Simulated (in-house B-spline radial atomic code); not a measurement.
# Ra¹⁰⁺: excited configurations

Wanted: excitation energies of Ra¹⁰⁺ as differences of total energies (ΔSCF).

Program: in-house B-spline radial atomic code version 1. Level of theory: Dirac-Hartree-Fock, average of configuration, Fermi nucleus, basis-set limit. These are calculated values, not measurements, unless marked.

## (1) The atom as given

| Quantity | Value |
| --- | --- |
| element | radium (Z = 88) |
| charge | +10 |
| electrons | 78 |
| configuration | [Xe] 4f14 5d10 |
| Hamiltonian | Dirac-Coulomb |
| nucleus | Fermi, rms radius 5.721 fm |

Outer shells as boxes (Hund's rule):

[Xe] 4f14 5d10
```
[Xe] core
4f [↑↓][↑↓][↑↓][↑↓][↑↓][↑↓][↑↓]
5d [↑↓][↑↓][↑↓][↑↓][↑↓]
```

Settings of the run:

```ini
Z = 88
electrons = 78.0
configuration = [Xe] 4f14 5d10
hamiltonian = dirac
method = hf
spin_polarised = False
nucleus = fermi
rms_radius = 5.7211
mass_number = 226
atomic_mass = 226.025408186
speed_of_light = 137.035999084
```

The reference is known from an earlier run: -25004.136091 hartree in all. Up to eight levels, counted from the top:

```tsv
orbital	occupation	energy (eV)	<r> (bohr)
4d5/2	6	-762.99	0.3870
4f5/2	6	-441.75	0.3834
4f7/2	8	-433.32	0.3889
5s1/2	2	-401.53	0.7363
5p1/2	2	-342.98	0.7694
5p3/2	4	-302.35	0.8408
5d3/2	4	-212.53	0.9443
5d5/2	6	-206.44	0.9707
```

## (2) Configuration [Xe] 4f13 5d10 6f1

The settings differ from step 1 so:

```diff
@@ -2,3 +2,3 @@
 electrons = 78.0
-configuration = [Xe] 4f14 5d10
+configuration = [Xe] 4f13 5d10 6f1
 hamiltonian = dirac
```

Main fields of the result record, rounded:

```text
{
  "status": "converged",
  "scf [iteration, energy, orbital gradient]": [
    [1, -24971.112902, 1.36],
    [2, -24988.3577677, 0.405],
    [3, -24990.9325056, 0.131],
    [4, -24991.0938001, 0.0468],
    [5, -24991.1101008, 0.0103],
    [6, -24991.1117517, 0.00402],
    [7, -24991.1119147, 8.84e-05],
    [8, -24991.1119148, 8.05e-06],
    [9, -24991.1119148, 3.15e-07]
  ],
  "energy [hartree]": {"total": -24991.1119148, "kinetic": 29894.2216738, "nuclear": -63423.5680664, "coulomb": 8961.71583914, "exact_exchange": -423.481361381},
  "breit [hartree]": {"gaunt": 35.72201, "retardation": -3.779428, "frequency_dependence": -0.8046661},
  "qed [hartree]": {"self_energy": 28.02753, "uehling": -6.541711, "wichmann_kroll": 0.3303283},
  "recoil [hartree]": 0.03528705,
  "total_with_corrections [hartree]": -24938.1225583,
  "orbitals [hartree, bohr; first row names the columns]": [
    ["name", "occ", "eps", "<r>"],
    ["1s1/2", 2.0, -3851.9885, 0.014565],
    ["2s1/2", 2.0, -718.89867, 0.060436],
    ["2p1/2", 2.0, -691.34289, 0.049281],
    ["2p3/2", 4.0, -578.18921, 0.05893],
    ["3s1/2", 2.0, -185.9707, 0.157],
    ["3p1/2", 2.0, -173.5205, 0.14803],
    ["3p3/2", 4.0, -147.4689, 0.16538],
    ["3d3/2", 4.0, -127.59908, 0.14324],
    ["3d5/2", 6.0, -122.24371, 0.14843],
    ["4s1/2", 2.0, -51.74185, 0.34252],
    ["4p1/2", 2.0, -46.17277, 0.3419],
    ["4p3/2", 4.0, -39.397167, 0.37547],
    ["4d3/2", 4.0, -30.406221, 0.37432],
    ["4d5/2", 6.0, -29.132286, 0.38479],
    ["5s1/2", 2.0, -15.470404, 0.72739],
    ["5p1/2", 2.0, -13.28859, 0.75816],
    ["5p3/2", 4.0, -11.735754, 0.82695],
    ["4f5/2", 5.5714, -17.393927, 0.37875],
    ["4f7/2", 7.4286, -17.078416, 0.38397],
    ["5d3/2", 4.0, -8.3626607, 0.92056],
    ["5d5/2", 6.0, -8.1234227, 0.94549],
    ["6f5/2", 0.42857, -2.6844449, 2.5727],
    ["6f7/2", 0.57143, -2.6729017, 2.5872]
  ],
  "sum_r [bohr^k]": {"-1": 720.8255, "1": 33.07371, "2": 28.46098},
  "energy_minus_base [hartree]": 13.0241758,
  "energy_minus_base_with_corrections [hartree]": 13.0351459
}
```

It took 1.1 s on 1 thread, shared host.

energy_minus_base is the energy less that of the reference run.

## (3) Configuration [Kr] 4d10 4f14 5s2 5p5 5d10 7g1

The settings differ from step 2 so:

```diff
@@ -2,3 +2,3 @@
 electrons = 78.0
-configuration = [Xe] 4f13 5d10 6f1
+configuration = [Kr] 4d10 4f14 5s2 5p5 5d10 7g1
 hamiltonian = dirac
```

From the record:

```text
{
  "status": "converged",
  "scf [iteration, energy, orbital gradient]": [
    [1, -24977.0036735, 1.36],
    [2, -24991.8916128, 0.358],
    [3, -24993.7466499, 0.115],
    [4, -24993.8676585, 0.041],
    [5, -24993.8815083, 0.00912],
    [6, -24993.8826228, 0.00423],
    [7, -24993.8827641, 3.08e-05],
    [8, -24993.8827641, 6.83e-06],
    [9, -24993.8827641, 3.33e-07]
  ],
  "energy [hartree]": {"total": -24993.8827641, "kinetic": 29893.2878657, "nuclear": -63446.8069082, "coulomb": 8984.29737143, "exact_exchange": -424.661092979},
  "breit [hartree]": {"gaunt": 35.69193, "retardation": -3.774194, "frequency_dependence": -0.8031391},
  "qed [hartree]": {"self_energy": 28.02117, "uehling": -6.540975, "wichmann_kroll": 0.3302868},
  "recoil [hartree]": 0.03527561,
  "total_with_corrections [hartree]": -24940.9224036,
  "orbitals [hartree, bohr; first row names the columns]": [
    ["name", "occ", "eps", "<r>"],
    ["1s1/2", 2.0, -3851.6901, 0.014565],
    ["2s1/2", 2.0, -718.48599, 0.060432],
    ["2p1/2", 2.0, -690.9512, 0.049278],
    ["2p3/2", 4.0, -577.77674, 0.058925],
    ["3s1/2", 2.0, -185.45271, 0.157],
    ["3p1/2", 2.0, -173.00726, 0.14804],
    ["3p3/2", 4.0, -146.95475, 0.16541],
    ["3d3/2", 4.0, -127.10176, 0.14325],
    ["3d5/2", 6.0, -121.74357, 0.14845],
    ["4s1/2", 2.0, -51.382586, 0.34337],
    ["4p1/2", 2.0, -45.818721, 0.34315],
    ["4p3/2", 4.0, -39.091968, 0.37718],
    ["4d3/2", 4.0, -30.128944, 0.376],
    ["4d5/2", 6.0, -28.86849, 0.38665],
    ["4f5/2", 6.0, -17.063085, 0.38262],
    ["4f7/2", 8.0, -16.753121, 0.38803],
    ["5s1/2", 2.0, -15.395758, 0.73192],
    ["5p1/2", 1.6667, -13.304651, 0.7635],
    ["5p3/2", 3.3333, -11.790168, 0.83264],
    ["5d3/2", 4.0, -8.4220011, 0.9304],
    ["5d5/2", 6.0, -8.1882004, 0.95524],
    ["7g7/2", 0.44444, -1.2929648, 5.3743],
    ["7g9/2", 0.55556, -1.2934524, 5.373]
  ],
  "sum_r [bohr^k]": {"-1": 721.0895, "1": 35.66372, "2": 53.90758},
  "energy_minus_base [hartree]": 10.2533265,
  "energy_minus_base_with_corrections [hartree]": 10.2353006
}
```

Run time: 1.4 s. Hardware: 1 thread, shared host.

Radial density 4πr²n(r) and radial functions P(r) = rR(r):

```tsv
r (bohr)	4πr²n	5p3/2	7g9/2
0.00199	43.86	0.0086	0.0000
0.00322	73.96	0.0203	0.0000
0.00521	109.2	0.0461	0.0000
0.00843	132.2	0.0988	0.0000
0.0137	125.6	0.1934	0.0000
0.0221	119.3	0.3155	0.0000
0.0358	157.7	0.3662	0.0000
0.0580	155.2	0.1286	0.0001
0.0938	142.1	-0.3872	0.0007
0.152	145.7	-0.3673	0.0040
0.246	99.20	0.5711	0.0172
0.398	91.53	0.3479	0.0564
0.645	33.92	-1.1390	0.1501
1.04	18.08	-0.9943	0.3018
1.69	1.278	-0.1711	0.2841
2.74	0.09741	-0.0038	-0.3074
4.43	0.009708	0.0000	0.0991
7.18	0.1788	0.0000	0.4226
11.6	0.0002684	0.0000	0.0164
18.8	6.790e-11	0.0000	0.0000
```

Clear maxima of the radial density (full grid of the record): 0.011, 0.046, 0.12, 0.31, 3.5, 5.6 bohr.

X-ray form factor of the spherical density:

```tsv
sinθ/λ (1/Å)	f (electrons)
0	78.000
0.1	75.543
0.2	71.464
0.3	65.624
0.4	59.267
0.6	47.851
0.8	39.579
1	33.464
1.4	24.322
1.8	18.452
2.5	13.702
4	8.052
6	4.836
```

## (4) Run with [Kr] 4d10 4f14 5s2 5p5 5d10 8s1

The settings differ from step 3 so:

```diff
@@ -2,3 +2,3 @@
 electrons = 78.0
-configuration = [Kr] 4d10 4f14 5s2 5p5 5d10 7g1
+configuration = [Kr] 4d10 4f14 5s2 5p5 5d10 8s1
 hamiltonian = dirac
```

From the record:

```text
{
  "status": "converged",
  "scf [iteration, energy, orbital gradient]": [
    [1, -24977.9752834, 1.36],
    [2, -24992.7876983, 0.376],
    [3, -24994.6097112, 0.122],
    [4, -24994.7261962, 0.0437],
    [5, -24994.7395127, 0.00962],
    [6, -24994.7405764, 0.00426],
    [7, -24994.7407188, 3.72e-05],
    [8, -24994.7407188, 6.42e-06],
    [9, -24994.7407188, 3.48e-07]
  ],
  "energy [hartree]": {"total": -24994.7407188, "kinetic": 29894.4475644, "nuclear": -63453.8276765, "coulomb": 8989.31602835, "exact_exchange": -424.676635118},
  "breit [hartree]": {"gaunt": 35.69323, "retardation": -3.774344, "frequency_dependence": -0.8031097},
  "qed [hartree]": {"self_energy": 28.02249, "uehling": -6.541284, "wichmann_kroll": 0.3303016},
  "recoil [hartree]": 0.03527703,
  "total_with_corrections [hartree]": -24941.7781544,
  "orbitals [hartree, bohr; first row names the columns]": [
    ["name", "occ", "eps", "<r>"],
    ["1s1/2", 2.0, -3851.6158, 0.014565],
    ["2s1/2", 2.0, -718.41542, 0.060432],
    ["2p1/2", 2.0, -690.8795, 0.049278],
    ["2p3/2", 4.0, -577.70555, 0.058925],
    ["3s1/2", 2.0, -185.38521, 0.157],
    ["3p1/2", 2.0, -172.93884, 0.14804],
    ["3p3/2", 4.0, -146.88669, 0.16541],
    ["3d3/2", 4.0, -127.03307, 0.14325],
    ["3d5/2", 6.0, -121.675, 0.14845],
    ["4s1/2", 2.0, -51.318791, 0.34337],
    ["4p1/2", 2.0, -45.753877, 0.34316],
    ["4p3/2", 4.0, -39.027689, 0.37719],
    ["4d3/2", 4.0, -30.064349, 0.37603],
    ["4d5/2", 6.0, -28.804073, 0.38668],
    ["4f5/2", 6.0, -16.99836, 0.38266],
    ["4f7/2", 8.0, -16.688472, 0.38808],
    ["5s1/2", 2.0, -15.338442, 0.73188],
    ["5p1/2", 1.6667, -13.245828, 0.7636],
    ["5p3/2", 3.3333, -11.73192, 0.83276],
    ["5d3/2", 4.0, -8.3635852, 0.93051],
    ["5d5/2", 6.0, -8.1299099, 0.95536],
    ["8s1/2", 1.0, -2.1512557, 3.8761]
  ],
  "sum_r [bohr^k]": {"-1": 721.1693, "1": 34.16894, "2": 37.42939},
  "energy_minus_base [hartree]": 9.39537176,
  "energy_minus_base_with_corrections [hartree]": 9.37954984
}
```

Run time: 1.1 s. Hardware: 1 thread, shared host.

## (5) [Xe] 4f13 5d10 7g1

The settings differ from step 4 so:

```diff
@@ -2,3 +2,3 @@
 electrons = 78.0
-configuration = [Kr] 4d10 4f14 5s2 5p5 5d10 8s1
+configuration = [Xe] 4f13 5d10 7g1
 hamiltonian = dirac
```

From the record:

```text
{
  "status": "converged",
  "scf [iteration, energy, orbital gradient]": [
    [1, -24969.617785, 1.36],
    [2, -24987.0099709, 0.405],
    [3, -24989.5414458, 0.131],
    [4, -24989.7099129, 0.0465],
    [5, -24989.7268723, 0.0106],
    [6, -24989.7287013, 0.00387],
    [7, -24989.7288487, 7.15e-05],
    [8, -24989.7288488, 7.65e-06],
    [9, -24989.7288488, 2.65e-07]
  ],
  "energy [hartree]": {"total": -24989.7288487, "kinetic": 29892.9091916, "nuclear": -63404.8472742, "coulomb": 8945.62117905, "exact_exchange": -423.411945179},
  "breit [hartree]": {"gaunt": 35.72237, "retardation": -3.779462, "frequency_dependence": -0.8046901},
  "qed [hartree]": {"self_energy": 28.02771, "uehling": -6.541738, "wichmann_kroll": 0.3303297},
  "recoil [hartree]": 0.03528564,
  "total_with_corrections [hartree]": -24936.7390441,
  "orbitals [hartree, bohr; first row names the columns]": [
    ["name", "occ", "eps", "<r>"],
    ["1s1/2", 2.0, -3852.2021, 0.014565],
    ["2s1/2", 2.0, -719.1147, 0.060436],
    ["2p1/2", 2.0, -691.55835, 0.049281],
    ["2p3/2", 4.0, -578.4052, 0.05893],
    ["3s1/2", 2.0, -186.1884, 0.157],
    ["3p1/2", 2.0, -173.73811, 0.14803],
    ["3p3/2", 4.0, -147.68621, 0.16538],
    ["3d3/2", 4.0, -127.8164, 0.14323],
    ["3d5/2", 6.0, -122.46103, 0.14842],
    ["4s1/2", 2.0, -51.953121, 0.3425],
    ["4p1/2", 2.0, -46.383984, 0.34187],
    ["4p3/2", 4.0, -39.607153, 0.37543],
    ["4d3/2", 4.0, -30.61619, 0.37427],
    ["4d5/2", 6.0, -29.341924, 0.38474],
    ["5s1/2", 2.0, -15.668587, 0.72701],
    ["5p1/2", 2.0, -13.485093, 0.75768],
    ["5p3/2", 4.0, -11.929538, 0.82631],
    ["4f5/2", 5.5714, -17.603452, 0.37867],
    ["4f7/2", 7.4286, -17.287774, 0.38389],
    ["5d3/2", 4.0, -8.5520483, 0.91951],
    ["5d5/2", 6.0, -8.3120542, 0.94434],
    ["7g7/2", 0.44444, -1.2936825, 5.3666],
    ["7g9/2", 0.55556, -1.294205, 5.3652]
  ],
  "sum_r [bohr^k]": {"-1": 720.6127, "1": 35.84132, "2": 54.00357},
  "energy_minus_base [hartree]": 14.4072418,
  "energy_minus_base_with_corrections [hartree]": 14.4186601
}
```

Wall time 1.3 s (1 thread, shared host).

## (6) [Xe] 4f13 5d10 8s1

The settings differ from step 5 so:

```diff
@@ -2,3 +2,3 @@
 electrons = 78.0
-configuration = [Xe] 4f13 5d10 7g1
+configuration = [Xe] 4f13 5d10 8s1
 hamiltonian = dirac
```

From the record:

```text
{
  "status": "converged",
  "scf [iteration, energy, orbital gradient]": [
    [1, -24970.607441, 1.36],
    [2, -24987.9165678, 0.426],
    [3, -24990.4119682, 0.139],
    [4, -24990.5747335, 0.0493],
    [5, -24990.5910696, 0.0112],
    [6, -24990.5928306, 0.00393],
    [7, -24990.5929816, 7.99e-05],
    [8, -24990.5929816, 7.28e-06],
    [9, -24990.5929816, 3.61e-07]
  ],
  "energy [hartree]": {"total": -24990.5929816, "kinetic": 29894.0760284, "nuclear": -63411.8779631, "coulomb": 8950.63687433, "exact_exchange": -423.427921197},
  "breit [hartree]": {"gaunt": 35.72368, "retardation": -3.779615, "frequency_dependence": -0.8046601},
  "qed [hartree]": {"self_energy": 28.02904, "uehling": -6.542049, "wichmann_kroll": 0.3303446},
  "recoil [hartree]": 0.03528685,
  "total_with_corrections [hartree]": -24937.6009569,
  "orbitals [hartree, bohr; first row names the columns]": [
    ["name", "occ", "eps", "<r>"],
    ["1s1/2", 2.0, -3852.1277, 0.014565],
    ["2s1/2", 2.0, -719.04404, 0.060436],
    ["2p1/2", 2.0, -691.48655, 0.049281],
    ["2p3/2", 4.0, -578.33391, 0.05893],
    ["3s1/2", 2.0, -186.12082, 0.157],
    ["3p1/2", 2.0, -173.66961, 0.14803],
    ["3p3/2", 4.0, -147.61808, 0.16538],
    ["3d3/2", 4.0, -127.74763, 0.14324],
    ["3d5/2", 6.0, -122.39238, 0.14843],
    ["4s1/2", 2.0, -51.889354, 0.3425],
    ["4p1/2", 2.0, -46.319167, 0.34188],
    ["4p3/2", 4.0, -39.542911, 0.37545],
    ["4d3/2", 4.0, -30.551625, 0.37429],
    ["4d5/2", 6.0, -29.277537, 0.38476],
    ["5s1/2", 2.0, -15.611261, 0.72697],
    ["5p1/2", 2.0, -13.42626, 0.75776],
    ["5p3/2", 4.0, -11.871256, 0.82643],
    ["4f5/2", 5.5714, -17.538717, 0.37871],
    ["4f7/2", 7.4286, -17.223114, 0.38393],
    ["5d3/2", 4.0, -8.4935555, 0.91961],
    ["5d5/2", 6.0, -8.2536827, 0.94444],
    ["8s1/2", 1.0, -2.1581686, 3.8642]
  ],
  "sum_r [bohr^k]": {"-1": 720.6926, "1": 34.34217, "2": 37.49483},
  "energy_minus_base [hartree]": 13.543109,
  "energy_minus_base_with_corrections [hartree]": 13.5567473
}
```

Run time: 1.1 s. Hardware: 1 thread, shared host.

## (7) Configuration [Xe] 4f14 5d9 9f1

The settings differ from step 6 so:

```diff
@@ -2,3 +2,3 @@
 electrons = 78.0
-configuration = [Xe] 4f13 5d10 8s1
+configuration = [Xe] 4f14 5d9 9f1
 hamiltonian = dirac
```

From the record:

```text
{
  "status": "converged",
  "scf [iteration, energy, orbital gradient]": [
    [1, -24981.3094652, 1.36],
    [2, -24995.6739428, 0.34],
    [3, -24997.3733818, 0.111],
    [4, -24997.4800254, 0.0403],
    [5, -24997.4923257, 0.00836],
    [6, -24997.4932779, 0.00389],
    [7, -24997.4934101, 4.08e-05],
    [8, -24997.4934102, 5.42e-06],
    [9, -24997.4934102, 2.78e-07]
  ],
  "energy [hartree]": {"total": -24997.4934101, "kinetic": 29898.7389119, "nuclear": -63457.843231, "coulomb": 8986.92042221, "exact_exchange": -425.309513223},
  "breit [hartree]": {"gaunt": 35.70919, "retardation": -3.776703, "frequency_dependence": -0.8041839},
  "qed [hartree]": {"self_energy": 28.02378, "uehling": -6.541175, "wichmann_kroll": 0.3303011},
  "recoil [hartree]": 0.0352663,
  "total_with_corrections [hartree]": -24944.5169398,
  "orbitals [hartree, bohr; first row names the columns]": [
    ["name", "occ", "eps", "<r>"],
    ["1s1/2", 2.0, -3851.5836, 0.014565],
    ["2s1/2", 2.0, -718.42675, 0.060433],
    ["2p1/2", 2.0, -690.88715, 0.049278],
    ["2p3/2", 4.0, -577.71808, 0.058926],
    ["3s1/2", 2.0, -185.40759, 0.157],
    ["3p1/2", 2.0, -172.9644, 0.14803],
    ["3p3/2", 4.0, -146.9117, 0.1654],
    ["3d3/2", 4.0, -127.05288, 0.14326],
    ["3d5/2", 6.0, -121.69487, 0.14846],
    ["4s1/2", 2.0, -51.348702, 0.34338],
    ["4p1/2", 2.0, -45.787328, 0.3429],
    ["4p3/2", 4.0, -39.06258, 0.37682],
    ["4d3/2", 4.0, -30.08774, 0.37661],
    ["4d5/2", 6.0, -28.827504, 0.3873],
    ["5s1/2", 2.0, -15.472425, 0.73298],
    ["5p1/2", 2.0, -13.2982, 0.7648],
    ["5p3/2", 4.0, -11.782075, 0.83453],
    ["4f5/2", 6.0, -17.02494, 0.38293],
    ["4f7/2", 8.0, -16.714819, 0.38835],
    ["5d3/2", 3.6, -8.4798998, 0.93124],
    ["5d5/2", 5.4, -8.2497798, 0.9562],
    ["9f5/2", 0.42857, -0.99257544, 7.7963],
    ["9f7/2", 0.57143, -0.98994199, 7.8187]
  ],
  "sum_r [bohr^k]": {"-1": 721.215, "1": 37.99286, "2": 89.0178},
  "energy_minus_base [hartree]": 6.64268043,
  "energy_minus_base_with_corrections [hartree]": 6.6407644
}
```

Wall time 1.3 s (1 thread, shared host).

## (8) Energies above the reference

| net move | configuration | energy above the reference (eV) | with Breit, QED, recoil (eV) | largest <r> (bohr) |
| --- | --- | --- | --- | --- |
| 5d → 9f | [Xe] 4f14 5d9 9f1 | 180.76 | 180.70 | 7.82 |
| 5p → 8s | [Kr] 4d10 4f14 5s2 5p5 5d10 8s1 | 255.66 | 255.23 | 3.88 |
| 5p → 7g | [Kr] 4d10 4f14 5s2 5p5 5d10 7g1 | 279.01 | 278.52 | 5.37 |
| 4f → 6f | [Xe] 4f13 5d10 6f1 | 354.41 | 354.70 | 2.59 |
| 4f → 8s | [Xe] 4f13 5d10 8s1 | 368.53 | 368.90 | 3.86 |
| 4f → 7g | [Xe] 4f13 5d10 7g1 | 392.04 | 392.35 | 5.37 |

Quantum defects of the promoted electron, δ = n − ζ/√(−2ε) with ζ = 11 and ε its orbital energy in hartree:

| promotion | δ |
| --- | --- |
| 5d → 9f | 1.187 |
| 5p → 8s | 2.697 |
| 5p → 7g | 0.160 |
| 4f → 6f | 1.247 |
| 4f → 8s | 2.705 |
| 4f → 7g | 0.162 |

At the bottom stands 5d → 9f (180.76 eV), at the top 4f → 7g (392.04 eV). Koopmans' estimate of the ionisation threshold is 206.44 eV; 5 configurations exceed it by over 2 % and could autoionise. Of those tabulated, the defect is largest for 8s (2.71) and least for 7g (0.16): low angular momentum penetrates the core, high angular momentum stays outside it. Two partly filled shells share a symmetry and can mix in the average, which may lower the energy, for: 4f → 6f. These are averages over configurations, without correlation, not spectroscopic levels.
